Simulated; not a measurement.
# LiHgW: one candidate of a structure search, part 2 of 2

The task: take a trial cell of LiHgW to zero force and stress.

DFT PBE, scalar-relativistic, plane waves, PAW. The steps go on from the part before.

**5. Final relaxation**

The end of the coarse run is made exact in the group found at a tolerance of 0.06 Å and reduced to its primitive cell.

File input.yaml:

```yaml
crystal:
  lattice:
    - [4.6329264765, 0.0, 0.0]
    - [-2.3164632382, 4.0122320225, 0.0]
    - [0.0, 0.0, 2.7083458235]
  atoms:
    - { symbol: Li, position: [0.0, 0.0, 0.5] }
    - { symbol: Hg, position: [0.3333333333, 0.6666666667, 0.5] }
    - { symbol: W, position: [0.6666666667, 0.3333333333, 0.0] }
basis:
  ecutwfc: 420
kpoints:
  mp_grid: { grid: [12, 12, 16] }
hamiltonian:
  xc: pbe
scf:
  occupations: { method: gaussian, width: 0.1 }
output:
  forces: true
  stress: true
  eigenvalues: true
  write_density: true
  write_potential: true
  elf: true
  volumetric_format: npy
relax:
  adjacent_minimum: "off"
  f_tol: 0.01
  max_steps: 80
  cell: { stress_tol: 0.05 }
```

On the command line:

```bash
$ dft run input.yaml --threads 1 --pin off --max-ram 2048MiB --backend cpu --events-out ev --progress --plain --runs-dir out
```

Output:

```text
Warning: RAYON_NUM_THREADS=1 ignored (pool sized by the plan → 1); use --threads N
Engine: dft, aarch64-unknown-linux-gnu
Pseudopotentials: kind: paw
Pseudopotential: Li, paw, valence charge 3, recommended cutoff 420 eV (normal), Li.paw
Pseudopotential: Hg, paw, valence charge 20, recommended cutoff 420 eV (normal), Hg.paw
Pseudopotential: W, paw, valence charge 14, recommended cutoff 420 eV (normal), W.paw
Functional definition: PBE
  parameter kappa = 0.804
  parameter beta = 0.06672455060314922
  exchange = pbe_x(kappa = kappa, mu = beta*pi^2/3)
  correlation = pbe_c(beta = beta)
Crystal: 3 atoms, lattice volume = 50.344 Å³
Basis set: ecut = 420 eV, 975 PW (Γ), exchange–correlation on 64×64×40 points (8 copies of the dense FFT grid, shifted against one another)
Bands: 23, of which v1, the nominal top of the filled ones, is band 19 counted from 1 (18 counted from 0)
Symmetry: 12 space group operations
Space group: P-6m2 (ITA 187), of the structure as read, at distance tolerance 3.7e-5 Å
k-points: 171 of 2304 (time reversal used)
Non-local potential: Li, projectors of the file, l = 0: 3, l = 1: 2, l = 2: 1
Non-local potential: Hg, projectors of the file, l = 0: 3, l = 1: 2, l = 2: 2, l = 3: 1
Non-local potential: W, projectors of the file, l = 0: 3, l = 1: 2, l = 2: 2, l = 3: 1
PAW form: soft (Blöchl's): semilocal exchange-correlation on the pseudo side does not see the compensation charge
PAW one-centre angular grid: Li, 110 points (default); XC on 64 Gauss nodes
PAW one-centre angular grid: Hg, 590 points (default); XC on 64 Gauss nodes
PAW one-centre angular grid: W, 590 points (default); XC on 64 Gauss nodes
Initial density: superposition of atomic densities (neutral atoms: chi_scale 0, normalization atom), corrected by the library's trained network
Initial wavefunctions: pseudopotential atomic-orbital guess
Functional: x = pbe(κ = 0.804, μ = 0.2195149727645171), c = pbe(β = 0.06672455060314922)
SCF iter   1: F=—  HF=-24400.669186 eV  |F-HF|=—  |Δ(HF+E_count)|=         —  Δρ=7.88e-3  dr2=4.36e-2  ethr=1.77e-3  ⟨swp⟩=4.9  Hψ=14706  notcnv=0
preconditioner: auto → none  [metal: Δε(μ)=0.010 eV  Ē_g=8.062 eV  σ=0.100 eV  W_gap=0.06  n_scr=8 (ndim 8)  ℏωp=22.8 eV  f_vac=0.000  D(μ)=3.37/eV (n_scr^D=32)  sad-step TF]
SCF iter   2: F=—  HF=-24400.663849 eV  |F-HF|=—  |Δ(HF+E_count)|=   5.34e-3  Δρ=4.51e-3  dr2=2.17e-2  ethr=1.18e-4  ⟨swp⟩=1.0  Hψ=5301  notcnv=0
SCF iter   3: F=—  HF=-24400.658861 eV  |F-HF|=—  |Δ(HF+E_count)|=   4.99e-3  Δρ=5.74e-4  dr2=1.58e-4  ethr=5.86e-5  ⟨swp⟩=2.0  Hψ=4601  notcnv=0  defer=2
SCF iter   4: F=—  HF=-24400.658854 eV  |F-HF|=—  |Δ(HF+E_count)|=   7.55e-6  Δρ=1.48e-4  dr2=8.74e-6  ethr=4.27e-7  ⟨swp⟩=2.1  Hψ=6232  notcnv=0  defer=2
SCF iter   5: F=—  HF=-24400.658855 eV  |F-HF|=—  |Δ(HF+E_count)|=   1.14e-6  Δρ=5.11e-5  dr2=1.99e-6  ethr=2.36e-8  ⟨swp⟩=2.2  Hψ=6514  notcnv=0  defer=1
SCF iter   6: F=-24400.658854 eV  HF=-24400.658854 eV  |F-HF|=1.96e-9  |Δ(HF+E_count)|=   4.55e-7  Δρ=1.02e-5  dr2=2.96e-8  ethr=2.70e-10  ⟨swp⟩=7.8  Hψ=25797  notcnv=0
SCF 1 converged in 6 iterations: F = -24400.658854 eV  dr2 = 2.96e-8
relax step   1: F+E_penalty+E_count = -24400.65885432 eV  Δ(F+E_penalty+E_count) = +0.000e0 eV  max|allowed force component| = 2.159e-17 eV/Å  Δτ_max = 0.0000 Å  P = +0.246 GPa  Ω = 50.344 Å³  (6 SCF iters, dr2 threshold 1.00e-7 eV, accepted)
Crystal: 3 atoms, lattice volume = 50.661 Å³
Initial density: handed on by an earlier stage of this run
Initial wavefunctions: those handed on with the density
iter 1 solved again at ethr=8.93e-7 eV; its pass at ethr=3.10e-3 eV (dr2=3.30e-4 eV) is discarded
SCF iter   1: F=—  HF=-24400.658795 eV  |F-HF|=—  |Δ(HF+E_count)|=         —  Δρ=5.57e-4  dr2=4.03e-4  ethr=8.93e-7  ⟨swp⟩=2.3  Hψ=18469  notcnv=0
preconditioner: auto → none  [metal: Δε(μ)=0.022 eV  Ē_g=8.001 eV  σ=0.100 eV  W_gap=0.12  n_scr=8 (ndim 8)  ℏωp=22.7 eV  f_vac=0.000  D(μ)=3.52/eV (n_scr^D=32)]
SCF iter   2: F=—  HF=-24400.658676 eV  |F-HF|=—  |Δ(HF+E_count)|=   1.19e-4  Δρ=1.65e-4  dr2=6.76e-6  ethr=8.93e-7  ⟨swp⟩=2.0  Hψ=5539  notcnv=0
SCF iter   3: F=—  HF=-24400.658681 eV  |F-HF|=—  |Δ(HF+E_count)|=   4.85e-6  Δρ=5.35e-5  dr2=7.78e-7  ethr=1.83e-8  ⟨swp⟩=2.0  Hψ=6397  notcnv=0
iter 4 did not close the SCF: its close was put off for the readings that it lacked (scf_convergence_deferred on its scf_iter line)
SCF iter   4: F=-24400.658681 eV  HF=-24400.658681 eV  |F-HF|=7.87e-9  |Δ(HF+E_count)|=   1.44e-7  Δρ=1.49e-5  dr2=6.07e-8  ethr=2.10e-9  ⟨swp⟩=2.6  Hψ=5961  notcnv=0
iter 5 did not close the SCF: its close was put off for the readings that it lacked (scf_convergence_deferred on its scf_iter line)
SCF iter   5: F=-24400.658681 eV  HF=-24400.658681 eV  |F-HF|=3.27e-11  |Δ(HF+E_count)|=   3.60e-9  Δρ=1.26e-6  dr2=3.64e-10  ethr=1.64e-10  ⟨swp⟩=2.7  Hψ=6378  notcnv=0
SCF iter   6: F=-24400.658681 eV  HF=-24400.658681 eV  |F-HF|=1.46e-11  |Δ(HF+E_count)|=  1.06e-10  Δρ=3.49e-7  dr2=3.17e-11  ethr=1.00e-12  ⟨swp⟩=4.5  Hψ=18885  notcnv=0
SCF 2 converged in 6 iterations: F = -24400.658681 eV  dr2 = 3.17e-11
relax step   2: F+E_penalty+E_count = -24400.65868052 eV  Δ(F+E_penalty+E_count) = +1.738e-4 eV  max|allowed force component| = 5.011e-17 eV/Å  Δτ_max = 0.0000 Å  P = -0.387 GPa  Ω = 50.661 Å³  energy of the carried Pulay correction = -8.373e-5 eV  (6 SCF iters, dr2 threshold 1.92e-7 eV, rejected (line search))
Crystal: 3 atoms, lattice volume = 50.480 Å³
iter 1 solved again at ethr=3.13e-7 eV; its pass at ethr=3.10e-3 eV (dr2=1.16e-4 eV) is discarded
SCF iter   1: F=—  HF=-24400.658975 eV  |F-HF|=—  |Δ(HF+E_count)|=         —  Δρ=3.24e-4  dr2=1.40e-4  ethr=3.13e-7  ⟨swp⟩=2.1  Hψ=17601  notcnv=0
preconditioner: auto → none  [metal: Δε(μ)=0.023 eV  Ē_g=8.005 eV  σ=0.100 eV  W_gap=0.13  n_scr=8 (ndim 8)  ℏωp=22.8 eV  f_vac=0.000  D(μ)=3.47/eV (n_scr^D=32)]
SCF iter   2: F=—  HF=-24400.658939 eV  |F-HF|=—  |Δ(HF+E_count)|=   3.53e-5  Δρ=8.95e-5  dr2=2.15e-6  ethr=3.13e-7  ⟨swp⟩=2.0  Hψ=5523  notcnv=0
SCF iter   3: F=—  HF=-24400.658941 eV  |F-HF|=—  |Δ(HF+E_count)|=   1.32e-6  Δρ=2.77e-5  dr2=2.17e-7  ethr=5.80e-9  ⟨swp⟩=2.0  Hψ=6537  notcnv=0
SCF iter   4: F=—  HF=-24400.658941 eV  |F-HF|=—  |Δ(HF+E_count)|=   4.93e-8  Δρ=7.77e-6  dr2=1.50e-8  ethr=5.86e-10  ⟨swp⟩=2.5  Hψ=5800  notcnv=0
SCF iter   5: F=—  HF=-24400.658941 eV  |F-HF|=—  |Δ(HF+E_count)|=  7.20e-10  Δρ=8.10e-7  dr2=1.74e-10  ethr=4.05e-11  ⟨swp⟩=2.9  Hψ=7015  notcnv=0
SCF iter   6: F=-24400.658941 eV  HF=-24400.658941 eV  |F-HF|=3.64e-12  |Δ(HF+E_count)|=  4.73e-11  Δρ=1.88e-7  dr2=9.46e-12  ethr=1.00e-12  ⟨swp⟩=6.0  Hψ=17021  notcnv=0
SCF 3 converged in 6 iterations: F = -24400.658941 eV  dr2 = 9.46e-12
relax step   3: F+E_penalty+E_count = -24400.65894054 eV  Δ(F+E_penalty+E_count) = -8.622e-5 eV  max|allowed force component| = 3.045e-17 eV/Å  Δτ_max = 0.0000 Å  P = -0.013 GPa  Ω = 50.480 Å³  energy of the carried Pulay correction = -3.560e-5 eV  (6 SCF iters, accepted)
Crystal: 3 atoms, lattice volume = 50.487 Å³
iter 1 solved again at ethr=2.47e-9 eV; its pass at ethr=3.10e-3 eV (dr2=9.14e-7 eV) is discarded
SCF iter   1: F=—  HF=-24400.658939 eV  |F-HF|=—  |Δ(HF+E_count)|=         —  Δρ=2.68e-5  dr2=5.10e-7  ethr=2.47e-9  ⟨swp⟩=2.1  Hψ=18294  notcnv=0
preconditioner: auto → none  [metal: Δε(μ)=0.023 eV  Ē_g=8.011 eV  σ=0.100 eV  W_gap=0.13  n_scr=8 (ndim 8)  ℏωp=22.8 eV  f_vac=0.000  D(μ)=3.47/eV (n_scr^D=32)]
SCF iter   2: F=—  HF=-24400.658944 eV  |F-HF|=—  |Δ(HF+E_count)|=   4.99e-6  Δρ=1.20e-5  dr2=7.84e-8  ethr=1.38e-9  ⟨swp⟩=2.0  Hψ=6248  notcnv=0
iter 3 did not close the SCF: its close was put off for the readings that it lacked (scf_convergence_deferred on its scf_iter line)
SCF iter   3: F=-24400.658944 eV  HF=-24400.658944 eV  |F-HF|=8.88e-10  |Δ(HF+E_count)|=   8.65e-9  Δρ=3.18e-6  dr2=2.97e-9  ethr=2.12e-10  ⟨swp⟩=2.0  Hψ=4476  notcnv=0
iter 4 did not close the SCF: its close was put off for the readings that it lacked (scf_convergence_deferred on its scf_iter line)
SCF iter   4: F=-24400.658944 eV  HF=-24400.658944 eV  |F-HF|=6.55e-11  |Δ(HF+E_count)|=  4.00e-11  Δρ=9.25e-7  dr2=1.66e-10  ethr=8.04e-12  ⟨swp⟩=2.0  Hψ=5243  notcnv=0
iter 5 did not close the SCF: its close was put off for the readings that it lacked (scf_convergence_deferred on its scf_iter line)
SCF iter   5: F=-24400.658944 eV  HF=-24400.658944 eV  |F-HF|=3.64e-12  |Δ(HF+E_count)|=  8.37e-11  Δρ=1.02e-7  dr2=3.55e-12  ethr=1.00e-12  ⟨swp⟩=1.0  Hψ=3933  notcnv=0
SCF iter   6: F=-24400.658944 eV  HF=-24400.658944 eV  |F-HF|=0.00e0  |Δ(HF+E_count)|=  7.28e-12  Δρ=2.33e-8  dr2=1.23e-13  ethr=1.00e-12  ⟨swp⟩=4.4  Hψ=15548  notcnv=0
SCF 4 converged in 6 iterations: F = -24400.658944 eV  dr2 = 1.23e-13
relax step   4: F+E_penalty+E_count = -24400.65894419 eV  Δ(F+E_penalty+E_count) = -3.647e-6 eV  max|allowed force component| = 1.129e-16 eV/Å  Δτ_max = 0.0000 Å  P = -0.016 GPa  Ω = 50.487 Å³  energy of the carried Pulay correction = -3.734e-5 eV  (6 SCF iters, accepted)
iter 1 solved again at ethr=4.89e-9 eV; its pass at ethr=3.10e-3 eV (dr2=1.81e-6 eV) is discarded
SCF iter   1: F=—  HF=-24400.658943 eV  |F-HF|=—  |Δ(HF+E_count)|=         —  Δρ=3.43e-5  dr2=1.07e-6  ethr=4.89e-9  ⟨swp⟩=2.0  Hψ=18263  notcnv=0
preconditioner: auto → none  [metal: Δε(μ)=0.022 eV  Ē_g=8.012 eV  σ=0.100 eV  W_gap=0.12  n_scr=8 (ndim 8)  ℏωp=22.8 eV  f_vac=0.000  D(μ)=3.46/eV (n_scr^D=32)]
SCF iter   2: F=—  HF=-24400.658947 eV  |F-HF|=—  |Δ(HF+E_count)|=   4.91e-6  Δρ=1.44e-5  dr2=1.29e-7  ethr=2.90e-9  ⟨swp⟩=2.0  Hψ=5534  notcnv=0
iter 3 did not close the SCF: its close was put off for the readings that it lacked (scf_convergence_deferred on its scf_iter line)
SCF iter   3: F=-24400.658947 eV  HF=-24400.658947 eV  |F-HF|=8.73e-11  |Δ(HF+E_count)|=   1.71e-8  Δρ=2.41e-6  dr2=1.41e-9  ethr=3.47e-10  ⟨swp⟩=2.0  Hψ=4528  notcnv=0
iter 4 did not close the SCF: its close was put off for the readings that it lacked (scf_convergence_deferred on its scf_iter line)
SCF iter   4: F=-24400.658947 eV  HF=-24400.658947 eV  |F-HF|=5.09e-11  |Δ(HF+E_count)|=  2.26e-10  Δρ=6.36e-7  dr2=1.50e-10  ethr=3.81e-12  ⟨swp⟩=2.0  Hψ=6435  notcnv=0
iter 5 did not close the SCF: its close was put off for the readings that it lacked (scf_convergence_deferred on its scf_iter line)
SCF iter   5: F=-24400.658947 eV  HF=-24400.658947 eV  |F-HF|=1.46e-11  |Δ(HF+E_count)|=  1.46e-11  Δρ=1.50e-7  dr2=8.18e-12  ethr=1.00e-12  ⟨swp⟩=2.4  Hψ=5335  notcnv=0
SCF iter   6: F=-24400.658947 eV  HF=-24400.658947 eV  |F-HF|=3.64e-12  |Δ(HF+E_count)|=    0.00e0  Δρ=3.68e-8  dr2=2.98e-13  ethr=1.00e-12  ⟨swp⟩=4.1  Hψ=16583  notcnv=0
SCF 5 converged in 6 iterations: F = -24400.658947 eV  dr2 = 2.98e-13
relax step   5: F+E_penalty+E_count = -24400.65894747 eV  Δ(F+E_penalty+E_count) = -3.284e-6 eV  max|allowed force component| = 6.862e-17 eV/Å  Δτ_max = 0.0000 Å  P = +0.000 GPa  Ω = 50.487 Å³  energy of the carried Pulay correction = -3.694e-5 eV  (6 SCF iters, accepted)
Initial wavefunctions: pseudopotential atomic-orbital guess (no wavefunctions were taken with the density)
iter 1 solved again at ethr=3.01e-8 eV; its pass at ethr=3.10e-3 eV (dr2=1.11e-5 eV) is discarded
SCF iter   1: F=—  HF=-24400.658981 eV  |F-HF|=—  |Δ(HF+E_count)|=         —  Δρ=7.68e-6  dr2=7.45e-9  ethr=3.01e-8  ⟨swp⟩=3.3  Hψ=25117  notcnv=0
SCF iter   2: F=—  HF=-24400.658987 eV  |F-HF|=—  |Δ(HF+E_count)|=   5.87e-6  Δρ=3.66e-6  dr2=2.49e-9  ethr=2.01e-11  ⟨swp⟩=3.1  Hψ=8073  notcnv=0
SCF iter   3: F=—  HF=-24400.658987 eV  |F-HF|=—  |Δ(HF+E_count)|=  3.06e-10  Δρ=1.80e-6  dr2=3.17e-10  ethr=6.74e-12  ⟨swp⟩=2.0  Hψ=5179  notcnv=0
SCF iter   4: F=—  HF=-24400.658987 eV  |F-HF|=—  |Δ(HF+E_count)|=  3.17e-10  Δρ=2.24e-7  dr2=3.61e-11  ethr=1.00e-12  ⟨swp⟩=2.3  Hψ=6312  notcnv=0
iter 5 did not close the SCF: its close was put off for the readings that it lacked (scf_convergence_deferred on its scf_iter line)
SCF iter   5: F=-24400.658987 eV  HF=-24400.658987 eV  |F-HF|=7.28e-12  |Δ(HF+E_count)|=    0.00e0  Δρ=1.01e-7  dr2=6.79e-12  ethr=1.00e-12  ⟨swp⟩=1.0  Hψ=3933  notcnv=0
iter 6 did not close the SCF: its close was put off for the readings that it lacked (scf_convergence_deferred on its scf_iter line)
SCF iter   6: F=-24400.658987 eV  HF=-24400.658987 eV  |F-HF|=3.64e-12  |Δ(HF+E_count)|=  3.64e-12  Δρ=2.32e-8  dr2=3.94e-13  ethr=1.00e-12  ⟨swp⟩=1.0  Hψ=3933  notcnv=0
iter 7 did not close the SCF: its close was put off for the readings that it lacked (scf_convergence_deferred on its scf_iter line)
SCF iter   7: F=-24400.658987 eV  HF=-24400.658987 eV  |F-HF|=7.28e-12  |Δ(HF+E_count)|=  3.64e-12  Δρ=3.06e-9  dr2=3.16e-15  ethr=1.00e-12  ⟨swp⟩=1.0  Hψ=3933  notcnv=0
iter 8 did not close the SCF: its close was put off for the readings that it lacked (scf_convergence_deferred on its scf_iter line)
SCF iter   8: F=-24400.658987 eV  HF=-24400.658987 eV  |F-HF|=0.00e0  |Δ(HF+E_count)|=    0.00e0  Δρ=7.15e-10  dr2=2.19e-16  ethr=1.00e-12  ⟨swp⟩=1.0  Hψ=3933  notcnv=0
SCF iter   9: F=-24400.658987 eV  HF=-24400.658987 eV  |F-HF|=1.46e-11  |Δ(HF+E_count)|=    0.00e0  Δρ=2.84e-10  dr2=9.00e-17  ethr=1.00e-12  ⟨swp⟩=2.1  Hψ=9681  notcnv=0
SCF 6 converged in 9 iterations: F = -24400.658987 eV  dr2 = 9.00e-17
relax step   6: F+E_penalty+E_count = -24400.65898674 eV  Δ(F+E_penalty+E_count) = -3.927e-5 eV  max|allowed force component| = 7.671e-17 eV/Å  Δτ_max = 0.0000 Å  P = +0.000 GPa  Ω = 50.487 Å³  stress off target by 3.52e-4 GPa  SCF on the basis re-selected at this cell (its energy is not comparable with the rows above)  (9 SCF iters)
basis re-selected at this cell: Δ(F+E_penalty+E_count) = -3.927e-5 eV, ΔP = -0.000 GPa vs the last step (what re-selecting the basis moved, of the pressure what is left beyond the Pulay correction that the steps carried, after the strain that the cell walked since its last selection, with what the two solves' SCF thresholds leave and, on support functions, any second-order correction that the steps lacked; it is no measure of the basis error at this ecutwfc). This SCF's stress stands 3.52e-4 GPa from its target on what of the cell is left free (relax.cell.stress_tol is 5.00e-2 GPa) and its largest allowed force component is 7.67e-17 eV/Å (relax.f_tol is 1.00e-2 eV/Å): within both
SCF converged after 9 iterations
Free energy (F): -24400.658987 eV
Harris-Foulkes:  -24400.658987 eV  (|F-HF|=1.46e-11)
Internal energy: -24400.641669 eV  (E = F + TS)
E sigma→0 (E₀):  -24400.650328 eV
Entropy (-TS):   -0.017318 eV (-5.773 meV/atom)
Fermi energy:    14.937811 eV
--- Per-component energies (eV) ---
  E_band       = -631.099301
  E_kinetic    = 1073.594667
  E_local      = -3818.499158  (includes V_loc(G=0)·N_el)
  E_nonlocal   = 39.622346
  E_hartree    = 1581.979387
  E_xc         = -497.248707
  E_vxc        = -514.047400  (∫ρ·V_xc dr)
  E_paw        = -18526.186386  (= ΣΔE_a)
  E_vpaw       = -575.729412  (= ΣTr[D̂ρ^β])
  E_aug_tail   = 0.000882  (compensation charges beyond the density's cutoff)
  E_ewald      = -4253.904701
  E_smearing   = -0.017318  (= −TS)
  E_closure    = -0.000000  (closes the sum)
  Σ components = -24400.658987   (vs F -24400.658987, Δ=0.00e0)
--- Forces (eV/Å), atoms counted from 1 ---
  atom   1  Li     0.00000000     0.00000000     0.00000000
  atom   2  Hg     0.00000000     0.00000000     0.00000000
  atom   3  W     -0.00000000    -0.00000000    -0.00000000
  max |Σ_I F_I| component: 7.52e-17 eV/Å
--- Stress (GPa, compression-positive) ---
        0.000182      -0.000000       0.000000
       -0.000000       0.000182       0.000000
        0.000000       0.000000      -0.000352
  P = ⅓ Tr σ = 0.0000 GPa (0.000 kbar)
--- Band table (eV; the first three rows and the last of 171) ---
  k-point 0: bands = ["-100.6608", "-59.0180", "-49.0693", "-49.0693", "-49.0408", "-30.4623", "-23.3063", "-23.3063", "-22.6694", "5.1994", "6.4104", "7.1807", "7.1807", "8.3220", "8.3220", "11.8554", "12.4592", "12.4592", "17.6751", "17.6751", "18.1836", "18.1836", "18.3160"]
  k-point 1: bands = ["-100.6606", "-59.0155", "-49.0687", "-49.0687", "-49.0474", "-30.4614", "-23.3023", "-23.3023", "-22.7080", "5.3351", "6.4783", "7.1864", "7.1864", "8.2210", "8.2210", "12.0311", "12.5768", "12.5768", "17.0174", "17.0174", "18.2920", "18.8309", "18.8309"]
  k-point 2: bands = ["-100.6598", "-59.0082", "-49.0672", "-49.0672", "-49.0659", "-30.4588", "-23.2907", "-23.2907", "-22.8170", "5.7346", "6.6721", "7.2019", "7.2019", "7.9567", "7.9567", "12.5470", "12.8949", "12.8949", "16.1780", "16.1780", "18.2165", "19.6575", "19.6575"]
  k-point 170: bands = ["-100.6539", "-58.9508", "-49.2104", "-49.0547", "-49.0547", "-30.4382", "-23.6262", "-23.2009", "-23.1998", "6.3704", "6.4976", "7.5965", "7.6257", "7.9688", "11.9738", "12.0675", "13.5029", "14.4477", "15.8944", "16.0144", "17.0545", "17.7248", "18.4836"]
--- Relaxed structure (5 steps of the walk, 4 accepted, 1 SCFs on fresh bases) ---
  F+E_penalty+E_count = -24400.65898674 eV   max|allowed force component| = 7.671e-17 eV/Å   (the final SCF, on the basis selected at the relaxed cell)
  cell:  # Å, volume = 50.4871 Å³
    - [4.64050190043111, -2.8914873641519412e-11, -1.038096734451048e-19]
    - [-2.320250950190514, 4.0187925320977635, 5.190483672199209e-20]
    - [-6.06857235789457e-20, -9.417554795558626e-35, 2.7071969840944066]
  atoms:
    - { symbol: Li, position: [3.3101920919155616e-35, -8.800267643747542e-35, 0.4999999999999999] }
    - { symbol: Hg, position: [0.3333333333333333, 0.6666666666666666, 0.4999999999999999] }
    - { symbol: W, position: [0.6666666666666667, 0.3333333333333333, -6.018531076210112e-35] }
```

Wall time 2.3 min (1 thread of Arm Neoverse V1, shared host); peak memory 0.48 GiB.

The steps of the relaxation:

| step | E - E(step 1) (eV/cell) | largest force component (eV/Å) | pressure (GPa) | volume (Å³) |
| --- | --- | --- | --- | --- |
| 1 | 0.0000 | 0.0000 | 0.25 | 50.34 |
| 2 | 0.0002 | 0.0000 | -0.39 | 50.66 |
| 3 | -0.0001 | 0.0000 | -0.01 | 50.48 |
| 4 | -0.0001 | 0.0000 | -0.02 | 50.49 |
| 5 | -0.0001 | 0.0000 | 0.00 | 50.49 |
| 6 | -0.0001 | 0.0000 | 0.00 | 50.49 |

Step 1 is the start. Step 6 repeats the geometry before it on a plane-wave basis chosen anew for that cell, so its energy need not be comparable with the rows above. Step 2 was tried and not accepted.

|  | before | after | change |
| --- | --- | --- | --- |
| a (Å) | 4.633 | 4.641 | +0.2 % |
| b (Å) | 4.633 | 4.641 | +0.2 % |
| c (Å) | 2.708 | 2.707 | 0.0 % |
| volume (Å³/atom) | 16.78 | 16.83 | +0.3 % |
| shortest distance (Å) | 2.675 | 2.679 | +0.2 % |
| space group (0.01 Å) | P-6m2 | P-6m2 | same |

The run keeps the 12 symmetry operations of the start, so it could not have lowered the symmetry.

Density in a lattice plane of the grid's cell (edges 4.64 and 4.64 Å, at 0.500 of the third edge), which holds Li and Hg.

Values in e/Å³, 12 rows by 12 columns:
```
 2.70  0.17  0.12  0.21  0.43  0.72  0.72  0.43  0.21  0.12  0.17  2.71
 0.11  0.12  0.23  0.71  2.71  4.41  2.71  0.71  0.23  0.12  0.11  0.17
 0.12  0.21  0.71  4.42 10.92 10.94  4.42  0.71  0.21  0.12  0.10  0.10
 0.19  0.43  2.71 10.92 17.38 10.92  2.71  0.43  0.19  0.15  0.15  0.15
 0.26  0.72  4.41 10.94 10.92  4.41  0.72  0.26  0.20  0.20  0.20  0.20
 0.30  0.72  2.71  4.42  2.71  0.72  0.30  0.24  0.27  0.30  0.27  0.24
 0.26  0.43  0.71  0.71  0.43  0.26  0.24  0.31  0.39  0.39  0.31  0.24
 0.19  0.21  0.23  0.21  0.19  0.20  0.27  0.39  0.47  0.39  0.27  0.20
 0.13  0.12  0.12  0.12  0.15  0.20  0.30  0.39  0.39  0.30  0.20  0.15
 0.11  0.17  0.11  0.10  0.15  0.20  0.27  0.31  0.27  0.20  0.14  0.10
 2.70  2.71  0.17  0.10  0.15  0.20  0.24  0.24  0.20  0.15  0.10  0.17
 9.48  2.70  0.11  0.12  0.19  0.26  0.30  0.26  0.19  0.13  0.11  2.70
```
Columns run along the first of these edges and rows up along the second, over one cell in 12 and 12 even steps from the bottom left corner. Atoms in the plane (fractional): Li at (0.00, 1.00), Hg at (0.33, 0.67).

ELF in the same plane.

Ten even steps from '0' (0.01) to '9' (0.99):
```
983002332222222233100399
520023323333332232100267
001233333444433332100011
012333444554443332100000
233234455655443233221112
332344567765433233333333
322345577654432334444443
322345566544322334444443
223345555443223344444443
222344444332233444444433
222334433223334444444433
322333322233344444444433
332333333334444444444443
332222333444444444444443
211112234444444444444443
000000234444444444444431
011000134444444444444210
576200134444333444432002
999300133333333333320038
998101233332223333210189
```
Columns run along the first of these edges and rows up along the second, over one cell in 24 and 20 even steps from the bottom left corner. Atoms in the plane (fractional): Li at (0.00, 1.00), Hg at (0.33, 0.67).

Both are smooth fields of the valence electrons: close to the nuclei they are not physical.

The highest ELF values outside the cores: 0.47 beside Li, off the lines to its neighbours, 1.5 Å from Li.

**6. What came out**

What follows sums up all 2 parts. Changes of volume or cell count from the first structure of part 1.

```
                              quantity                                                                       value
symmetry at the end (tolerance 0.05 Å)                                                 space group P-6m2 (No. 187)
                     conventional cell  a = 4.641 Å, b = 4.641 Å, c = 2.707 Å, α = 90.00°, β = 90.00°, γ = 120.00°
                                volume                                                               16.83 Å³/atom
              energy over the elements                                                               +0.77 eV/atom
                       gap on the mesh                                                                none (metal)
```

What this shows: The space group P-6m2 (No. 187) is kept, and the volume per atom shrinks by 13.8 % from the first guess. With a positive formation energy it can't be a ground state. No finished test with a distortion of lower symmetry is shown, so the end may be a saddle point. Spin-orbit coupling is left out for Hg, W.
